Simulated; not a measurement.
# KScO3 (Pm-3m): scan of the energy under strain

A script is to give a scan of the energy under strain; the system is KScO3 (Pm-3m).

All numbers are computed with an electronic-structure code, driven from Python. Level of theory: DFT PBEsol, plane waves, PAW.

### Step 1. The system

Symmetry: Pm-3m, No. 221, cubic system. Conventional cell: a = 4.211 Å, b = 4.211 Å, c = 4.211 Å, α = 90.00°, β = 90.00°, γ = 90.00°. K (site symmetry m-3m) has 12 O at 2.98 Å as nearest neighbours. Sc (site symmetry m-3m) has 6 O at 2.11 Å as nearest neighbours. O (site symmetry 4/mmm) has 2 Sc at 2.11 Å and 4 K at 2.98 Å as nearest neighbours.

The script holds or builds the structure itself.

### Step 2. The script

strain_ksco3.py

```python
from dataclasses import dataclass

import dft
import numpy as np


@dataclass
class RunConfig:
    occupations: str = 'Fermi-Dirac'
    functional: str = 'pbesol'
    cutoff: int = 520
    mesh: tuple[int, ...] = (8, 8, 8)


cfg = RunConfig()

VECTORS = np.array([
    [4.210657, 0.0, 0.0],
    [0.0, 4.210657, 0.0],
    [0.0, 0.0, 4.210657],
])
SITES = [
    ('K', (0.0, 0.0, 0.0)),
    ('Sc', (0.5, 0.5, 0.5)),
    ('O', (0.5, 0.5, 0.0)),
    ('O', (0.5, 0.0, 0.5)),
    ('O', (0.0, 0.5, 0.5)),
]


def build(cell):
    crystal = dft.Crystal(lattice=dft.Lattice.of(cell))
    for symbol, position in SITES:
        crystal = crystal.atom(symbol, position)
    return crystal

values = np.linspace(-0.05, 0.05, 7)
energies = []
for d in values:
    strain = np.diag([d, d, (1 + d) ** -2 - 1])
    cell = VECTORS @ (np.eye(3) + strain)
    model = (
        build(cell).calculation()
        .occupations(cfg.occupations)
        .functional(cfg.functional)
        .basis(cfg.cutoff)
        .kpoints(*cfg.mesh)
        .stress()
    )
    rep = model.run(threads=1).report
    energies.append(rep['free_energy_ev'] / len(SITES))
    s = rep['stress_gpa']
    print(f'd = {d:+.4f}  stress xx yy zz xy (GPa, compression positive): {s[0][0]:8.3f} {s[1][1]:8.3f} {s[2][2]:8.3f} {s[0][1]:8.3f}')
energies = np.array(energies)

for value, e in zip(values, energies):
    print(f'strain {value:7.3f}   E - Emin = {1000 * (e - energies.min()):9.3f} meV/atom')
curvature = 2 * np.polyfit(values, energies, 3)[1]
volume = abs(np.linalg.det(VECTORS)) / len(SITES)
print(f'd2E/dd2 over the volume: {curvature / volume * 160.21766:.1f} GPa')
```

### Step 3. Launch

The run is started by

```console
$ python strain_ksco3.py
```

Standard output:

```text
d = -0.0500  stress xx yy zz xy (GPa, compression positive):    4.496    4.496  -12.817    0.000
d = -0.0333  stress xx yy zz xy (GPa, compression positive):    0.914    0.914  -11.489    0.000
d = -0.0167  stress xx yy zz xy (GPa, compression positive):   -2.183   -2.183   -8.874    0.000
d = +0.0000  stress xx yy zz xy (GPa, compression positive):   -4.817   -4.817   -4.817    0.000
d = +0.0167  stress xx yy zz xy (GPa, compression positive):   -7.007   -7.007    0.777    0.000
d = +0.0333  stress xx yy zz xy (GPa, compression positive):   -8.764   -8.764    7.880    0.000
d = +0.0500  stress xx yy zz xy (GPa, compression positive):  -10.107  -10.107   16.286    0.000
strain  -0.050   E - Emin =    89.889 meV/atom
strain  -0.033   E - Emin =    41.465 meV/atom
strain  -0.017   E - Emin =    10.784 meV/atom
strain   0.000   E - Emin =     0.000 meV/atom
strain   0.017   E - Emin =    11.671 meV/atom
strain   0.033   E - Emin =    48.418 meV/atom
strain   0.050   E - Emin =   112.368 meV/atom
d2E/dd2 over the volume: 868.2 GPa
```

Wall time 25 s (1 thread of AMD EPYC 9R45 (Zen 5), shared host); peak memory 0.55 GiB.

### Step 4. The engine's runs

The 7 runs, in the order started:

| run | strain | energy from run 4 (meV/atom) | pressure (GPa) | SCF cycles | CPU time (s) |
| --- | --- | --- | --- | --- | --- |
| 1 | -0.050 | 89.89 | -1.28 | 8 | 4 |
| 2 | -0.033 | 41.47 | -3.22 | 8 | 3.6 |
| 3 | -0.017 | 10.78 | -4.41 | 8 | 3.6 |
| 4 | 0.000 | 0.00 | -4.82 | 7 | 1.7 |
| 5 | 0.017 | 11.67 | -4.41 | 8 | 3.5 |
| 6 | 0.033 | 48.42 | -3.22 | 9 | 3.8 |
| 7 | 0.050 | 112.37 | -1.31 | 8 | 3.7 |

Energies are free energies F = E - TS of the smeared occupations. 

### Step 5. What came out

```
                  quantity            value
curvature under the strain        868.2 GPa
             runs compared                7
           range of energy  112.37 meV/atom
      lowest point, strain            0.000
```

**Reading.** Against the unstrained cell the energy per atom changes by +89.89 meV at one end of the scan and +112.37 meV at the other, and its second derivative over the volume is 868.2 GPa. No spin polarisation was allowed. The curvature belongs to this strain pattern and to the cell's stress; it equals a single elastic constant only for simple patterns. In a metal a curvature from energy changes of a few meV or less hangs on mesh and smearing, in size and even in sign. This cell is a computed structure, which may not be the phase found in nature. The ions keep their fractional positions (clamped ions).
